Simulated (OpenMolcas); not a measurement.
# Ir²⁺ among point charges: CASSCF and CASPT2 levels and susceptibility

How does a field of 6 point charges split the states of Ir²⁺, and what χT follows?

Program: OpenMolcas 26.06. Level of theory: state-averaged CASSCF and CASPT2, spin-orbit coupling by RASSI with atomic mean-field integrals. These are calculated values, not measurements, unless marked.

## 1. Starting point

- Species: Ir²⁺ (iridium, Z = 77, 75 electrons)
- Basis: ANO-RCC-VDZP [7s6p4d2f], 59 functions
- Scalar Hamiltonian: DKH2, point nucleus
- Inactive shells: 1s 2s 2p 3s 3p 3d 4s 4p 4d 4f 5s 5p
- Active space: 7 electrons in 5 orbitals (5d)
- Some configurations of this space: 5d⁷
- Orbitals: optimised for each spin and parity, averaged over all roots

The outer shells:

5d7
```
5d [↑↓][↑↓][↑ ][↑ ][↑ ]
```

The ion sits among 6 point charges of -1.7 e arranged as a trigonal prism (D3h), 2.05 Å from the ion, with a polar angle of 57.4° against the regular 49.1°.

The work runs as a chain of OpenMolcas steps in one folder; each step below is one input file. Labels, J, g values, rates, χT and fits are worked out afterwards by a script from the matrices that RASSI stores.

## 2. Basis and integrals

a.inp

```
&GATEWAY
Coord
1

Ir 0.0 0.0 0.0
Basis=ANO-RCC-VDZP
Group=NoSym
NoMove
AngMom=0.0 0.0 0.0
AMFI
XField
6 Angstrom 0
1.727933 0.000000 1.103063 -1.700000
-0.863966 1.496434 1.103063 -1.700000
-0.863966 -1.496434 1.103063 -1.700000
1.727933 0.000000 -1.103063 -1.700000
-0.863966 1.496434 -1.103063 -1.700000
-0.863966 -1.496434 -1.103063 -1.700000
&SEWARD
```

On the command line:

```bash
$ OMP_NUM_THREADS=1 MOLCAS_MEM=1689 MOLCAS_PROJECT=a pymolcas a.inp > a.log
```

Standard output:

```text
Basis set label: IR.ANO-RCC...7S6P4D2F.

      Electronic valence basis set:
      ------------------
      Associated Effective Charge  77.000000 au
      Associated Actual Charge     77.000000 au
      Nuclear Model: Point charge

      Shell  nPrim  nBasis  Cartesian Spherical Contaminant
         s      24       7        X
         p      21       6        X
         d      15       4                 X
         f      11       2                 X
                  Relativistic Douglas-Kroll-Hess integrals:
                    - DKH order of Hamiltonian: 2
                    - DKH order of Properties : 0
                  Atomic mean-field integrals
```

## 3. Reference wave functions, quartets, 10 roots

a.inp

```
&RASSCF
FileOrb=start.orb
Symmetry=1
Spin=4
nActEl=7 0 0
Inactive=34
Ras2=5
CIRoot=10 10 1
SDav=10
CIMx=300
Iter=120 100
PrWF=0.3
OrbListing=Nothing
MaxOrb=0
>>> COPY $Project.JobIph JOB001
```

On the command line:

```bash
$ OMP_NUM_THREADS=1 MOLCAS_MEM=1689 MOLCAS_PROJECT=a pymolcas a.inp > a.log
```

start.orb holds the contracted functions of the basis, ordered by shell, or the orbitals of the step before.

Standard output (excerpt; [...] marks lines left out):

```text
[...]
      Number of active orbitals                  5
[...]
      Spin quantum number                      1.5
[...]
      Active orbitals                            5
[...]
      Number of CSFs                            10
      Number of root(s) required                10
[...]
      Convergence after 16 iterations
[...]
      Natural orbitals and occupation numbers for root  1
      sym 1:   2.000000   1.000000   2.000000   1.000000   1.000000
      Natural orbitals and occupation numbers for root  2
      sym 1:   1.000000   1.000000   2.000000   1.000000   2.000000
      Natural orbitals and occupation numbers for root  3
      sym 1:   1.159450   1.159450   1.840550   1.840550   1.000000
::    RASSCF root number  1 Total energy: -17815.14477297
::    RASSCF root number  2 Total energy: -17815.14477297
::    RASSCF root number  3 Total energy: -17815.11675405
[...]
::    RASSCF root number  7 Total energy: -17815.09582812
::    RASSCF root number  8 Total energy: -17815.06127751
::    RASSCF root number  9 Total energy: -17815.06127742
::    RASSCF root number 10 Total energy: -17815.05310798
```

## 4. Reference wave functions, doublets, 40 roots

a.inp

```
&RASSCF
FileOrb=start.orb
Symmetry=1
Spin=2
nActEl=7 0 0
Inactive=34
Ras2=5
CIRoot=40 40 1
SDav=40
CIMx=300
Iter=120 100
PrWF=0.3
OrbListing=Nothing
MaxOrb=0
>>> COPY $Project.JobIph JOB002
```

Standard output (excerpt; [...] marks lines left out):

```text
[...]
      Number of active orbitals                  5
[...]
      Spin quantum number                      0.5
[...]
      Active orbitals                            5
[...]
      Number of CSFs                            40
      Number of root(s) required                40
[...]
      Convergence after 11 iterations
[...]
      Natural orbitals and occupation numbers for root  1
      sym 1:   1.265391   1.979393   1.119319   0.959611   1.676287
      Natural orbitals and occupation numbers for root  2
      sym 1:   1.683419   1.975235   0.959612   1.119318   1.262416
      Natural orbitals and occupation numbers for root  3
      sym 1:   1.738611   1.980367   1.102821   0.505365   1.672835
::    RASSCF root number  1 Total energy: -17815.07725499
::    RASSCF root number  2 Total energy: -17815.07725495
::    RASSCF root number  3 Total energy: -17815.07641546
[...]
::    RASSCF root number 27 Total energy: -17814.99598096
::    RASSCF root number 28 Total energy: -17814.99598094
::    RASSCF root number 29 Total energy: -17814.98977376
::    RASSCF root number 30 Total energy: -17814.98977376
```

## 5. RASSI: spin-orbit coupling between the states

a.inp

```
&RASSI
NrOfJobIphs=2 10 40
1 2 3 4 5 6 7 8 9 10
1 2 3 4 5 6 7 8 9 10 11 12 13 14 15 16 17 18 19 20 21 22 23 24 25 26 27
28 29 30 31 32 33 34 35 36 37 38 39 40
IphNames
JOB001
JOB002
EJob
SpinOrbit
DIPRint=1.0
SOCoupling=1000.0
Subsets=2
Property=9
'ANGMOM' 1 'ANGMOM' 2 'ANGMOM' 3 'MLTPL  1' 1 'MLTPL  1' 2 'MLTPL  1' 3
'AMFI' 1 'AMFI' 2 'AMFI' 3
SOProperty=3
'ANGMOM' 1 'ANGMOM' 2 'ANGMOM' 3
```

On the command line:

```bash
$ OMP_NUM_THREADS=1 MOLCAS_MEM=1689 MOLCAS_PROJECT=a pymolcas a.inp > a.log
```

Standard output:

```text
SPIN-FREE ENERGIES:
  (Shifted by EMIN (a.u.) =     -17815.1447729747)

 SF State       Relative EMIN(au)   Rel lowest level(eV)    D:o, cm**(-1)      L_eff

     1             0.0000000000        0.0000000000              0.0000         2.9
     2             0.0000000043        0.0000001157              0.0009         2.9
     3             0.0280189238        0.7624337568           6149.4430         2.8
     4             0.0280190104        0.7624361149           6149.4620         2.8
     5             0.0439579974        1.1961580465           9647.6653         2.9
     6             0.0450085984        1.2247463565           9878.2456         2.9
     7             0.0489448535        1.3318573134          10742.1537         2.8
    11             0.0675179852        1.8372579730          14818.4849         4.0
    12             0.0675180265        1.8372590984          14818.4940         4.0
    13             0.0683575121        1.8601026645          15002.7398         3.9
    14             0.0683575612        1.8601039997          15002.7505         3.9
    15             0.0685833515        1.8662480670          15052.3058         3.9
    16             0.0685834093        1.8662496416          15052.3185         3.9
    17             0.0756370770        2.0581897159          16600.4196         3.5
    18             0.0833169055        2.2671684961          18285.9471         3.2
     8             0.0834954645        2.2720273335          18325.1363         1.2
     9             0.0834955582        2.2720298839          18325.1569         1.2
    19             0.0846671092        2.3039094109          18582.2826         3.9
    20             0.0860830324        2.3424386451          18893.0418         3.9
    21             0.0883722102        2.4047303444          19395.4583         4.8
    22             0.0883722102        2.4047303444          19395.4583         4.8
    10             0.0916649898        2.4943314421          20118.1398         1.3
    23             0.0975804558        2.6552994732          21416.4346         3.8
    24             0.0975804669        2.6552997751          21416.4370         3.8
    25             0.1006451307        2.7386935252          22089.0530         2.1
    26             0.1006451464        2.7386939527          22089.0564         2.1
    27             0.1095283775        2.9804189862          24038.7003         3.0
    28             0.1095283907        2.9804193436          24038.7032         3.0
    29             0.1111194557        3.0237144288          24387.9016         3.6
    30             0.1127745445        3.0687516880          24751.1516         4.6
    31             0.1147821913        3.1233825426          25191.7791         4.6
    32             0.1180659738        3.2127388159          25912.4861         3.7
    33             0.1180661057        3.2127424048          25912.5150         3.7
    34             0.1258483220        3.4245072973          27620.5141         2.5
    35             0.1269319221        3.4539935594          27858.3368         4.5
    36             0.1269319670        3.4539947818          27858.3467         4.5
    37             0.1487920185        4.0488370859          32656.0734         3.1
    38             0.1487920308        4.0488374215          32656.0761         3.1
    39             0.1549992111        4.2177434012          34018.3947         3.2
    40             0.1549992135        4.2177434672          34018.3953         3.2
Eigenvalues of complex Hamiltonian:
   -----------------------------------
  (Shifted by EMIN (a.u.) =     -17815.1447729747)

 SO State       Relative EMIN(au)   Rel lowest level(eV)    D:o, cm**(-1)     J-value

     1            -0.0268552162        0.0000000000              0.0000         2.8
     2            -0.0268552162        0.0000000000              0.0000         2.8
     3            -0.0251838847        0.0454792478            366.8149         3.5
     4            -0.0251838847        0.0454792478            366.8149         3.5
     5            -0.0166734609        0.2770596775           2234.6370         3.9
     6            -0.0166734609        0.2770596775           2234.6370         3.9
     7            -0.0076307011        0.5231257079           4219.2934         4.0
     8            -0.0076307011        0.5231257079           4219.2934         4.0
     9             0.0029731989        0.8116725254           6546.5804         1.6
    10             0.0029731989        0.8116725254           6546.5804         1.6
    11             0.0136521657        1.1022620163           8890.3427         3.1
    12             0.0136521657        1.1022620163           8890.3427         3.1
    13             0.0167211053        1.1857721168           9563.8971         2.6
    14             0.0167211053        1.1857721168           9563.8971         2.6
    15             0.0221927741        1.3346638101          10764.7896         2.4
    16             0.0221927741        1.3346638101          10764.7896         2.4
    17             0.0290843837        1.5221940595          12277.3231         2.6
    18             0.0290843837        1.5221940595          12277.3231         2.6
    19             0.0330062957        1.6289147233          13138.0833         1.7
    20             0.0330062957        1.6289147233          13138.0833         1.7
    21             0.0381136067        1.7678917347          14259.0085         2.5
    22             0.0381136067        1.7678917347          14259.0085         2.5
    23             0.0410578221        1.8480079158          14905.1890         2.3
    24             0.0410578221        1.8480079158          14905.1890         2.3
    25             0.0438863843        1.9249770147          15525.9867         1.8
    26             0.0438863843        1.9249770147          15525.9867         1.8
    27             0.0460972591        1.9851379841          16011.2176         1.9
    28             0.0460972591        1.9851379841          16011.2176         1.9
    29             0.0552349370        2.2337868675          18016.7061         1.9
    30             0.0552349370        2.2337868675          18016.7061         1.9
    31             0.0563475858        2.2640635841          18260.9043         3.6
    32             0.0563475858        2.2640635841          18260.9043         3.6
    33             0.0590348110        2.3371867068          18850.6821         2.8
    34             0.0590348110        2.3371867068          18850.6821         2.8
    35             0.0594528325        2.3485616501          18942.4272         4.0
    36             0.0594528325        2.3485616501          18942.4272         4.0
    37             0.0634389648        2.4570298352          19817.2821         3.3
    38             0.0634389648        2.4570298352          19817.2821         3.3
    39             0.0643960887        2.4830745050          20027.3465         1.6
    40             0.0643960887        2.4830745050          20027.3465         1.6
    41             0.0683086559        2.5895408810          20886.0558         2.1
Weights of the five most important spin-orbit-free states for each spin-orbit state.

 SO State  Total energy (au)           Spin-free states, spin, and weights
 -------------------------------------------------------------------------------------------------------
    1        -0.026855       1 1.5  0.4377    2 1.5  0.4377    5 1.5  0.0303   19 0.5  0.0300    6 1.5  0.0272
    2        -0.026855       1 1.5  0.4377    2 1.5  0.4377    5 1.5  0.0303   19 0.5  0.0300    6 1.5  0.0272
    3        -0.025184       1 1.5  0.3571    2 1.5  0.3571    3 1.5  0.0801    4 1.5  0.0801   15 0.5  0.0180
    4        -0.025184       1 1.5  0.3571    2 1.5  0.3571    3 1.5  0.0801    4 1.5  0.0801   15 0.5  0.0180
    5        -0.016673       2 1.5  0.2887    1 1.5  0.2887    3 1.5  0.1382    4 1.5  0.1382    7 1.5  0.0337
    6        -0.016673       2 1.5  0.2887    1 1.5  0.2887    3 1.5  0.1382    4 1.5  0.1382    7 1.5  0.0337
    7        -0.007631       2 1.5  0.1821    1 1.5  0.1821    4 1.5  0.1712    3 1.5  0.1712    7 1.5  0.1265
    8        -0.007631       2 1.5  0.1821    1 1.5  0.1821    4 1.5  0.1712    3 1.5  0.1712    7 1.5  0.1265
    9         0.002973       5 1.5  0.3808    6 1.5  0.3672   11 0.5  0.0628   12 0.5  0.0628   15 0.5  0.0487
   10         0.002973       5 1.5  0.3808    6 1.5  0.3672   11 0.5  0.0628   12 0.5  0.0628   15 0.5  0.0487
   11         0.013652       2 1.5  0.2137    1 1.5  0.2137    3 1.5  0.1485    4 1.5  0.1485    7 1.5  0.1260
   12         0.013652       2 1.5  0.2137    1 1.5  0.2137    3 1.5  0.1485    4 1.5  0.1485    7 1.5  0.1260
```

These steps: 13 s of run time, 1 thread of Arm Neoverse V1, shared host.

States without spin-orbit coupling:

```
  state  degeneracy  E (cm-1)  free-ion L (%)
     4E           2         0         F (100)
     4E           2      6149          F (92)
    4A1           1      9648         F (100)
    4A2           1      9878         F (100)
    4A2           1     10742          F (89)
     2E           2     14818          G (70)
     2E           2     15003          G (50)
     2E           2     15052          G (70)
    2A1           1     16600          G (75)
    2A2           1     18286          P (53)
     4E           2     18325          P (92)
    2A2           1     18582          G (87)
    2A1           1     18893          G (87)
     2E           2     19395         H (100)
    4A2           1     20118          P (89)
     2E           2     21416          H (57)
     2E           2     22089          D (55)
     2E           2     24039          G (43)
    2A2           1     24388          H (54)
    2A1           1     24751          H (84)
    2A2           1     25192          H (84)
     2E           2     25913          H (51)
    2A1           1     27621          D (75)
doublet           2     27858          H (72)
```

With spin-orbit coupling:

| E (cm-1) | Degeneracy | 2S+1 | g |
| --- | --- | --- | --- |
| 0.0 | 2 | 4 | 0.31 0.31 9.55 |
| 366.8 | 2 | 4 | 0.30 0.30 6.04 |
| 2235 | 2 | 4 | 0.00 0.00 2.62 |
| 4219 | 2 | 4 | 0.24 4.18 4.18 |
| 6547 | 2 | 4 | 0.00 0.00 11.27 |
| 8890 | 2 | 4 | 0.21 0.21 0.55 |
| 9564 | 2 | 4 | 0.00 0.00 3.43 |
| 10765 | 2 | 4 | 0.02 0.02 7.36 |
| 12277 | 2 | 4 | 1.25 1.25 1.42 |
| 13138 | 2 | 4 | 0.22 0.22 7.81 |
| 14259 | 2 | 4 | 0.00 0.00 4.90 |
| 14905 | 2 | 2 | 1.24 1.24 1.31 |
| 15526 | 2 | 4 | 0.21 0.21 4.62 |
| 16011 | 2 | 2 | 0.00 0.00 2.49 |
| 18017 | 2 | 2 | 0.00 0.00 9.57 |
| 18261 | 2 | 2 | 1.24 3.20 3.20 |
| 18851 | 2 | 4 | 1.27 1.91 1.91 |
| 18942 | 2 | 2 | 0.00 0.00 2.00 |
| 19817 | 2 | 2 | 0.15 0.15 5.07 |
| 20027 | 2 | 4 | 0.00 0.00 2.50 |
| 20886 | 2 | 4 | 0.00 0.00 7.12 |
| 21550 | 2 | 4 | 2.11 2.26 2.26 |
| 22165 | 2 | 2 | 0.14 0.14 7.11 |
| 23143 | 2 | 2 | 0.03 0.03 11.52 |

The table of states holds 24 of 33 computed; the rest, higher up, is left out. Labels of spin-orbit levels are those of the rotation subgroup (D3 for D3h). Principal g values are given for doublets only; a zero marks a field direction without first-order Zeeman splitting.

Powder χT (cm³ K/mol): 2.87 at 2 K, 2.88 at 5 K, 2.91 at 10 K, 2.97 at 20 K, 3.14 at 50 K, 3.40 at 100 K, 3.61 at 150 K, 3.74 at 200 K, 3.82 at 250 K, 3.87 at 300 K.

(Part 1 of 2 ends here.)
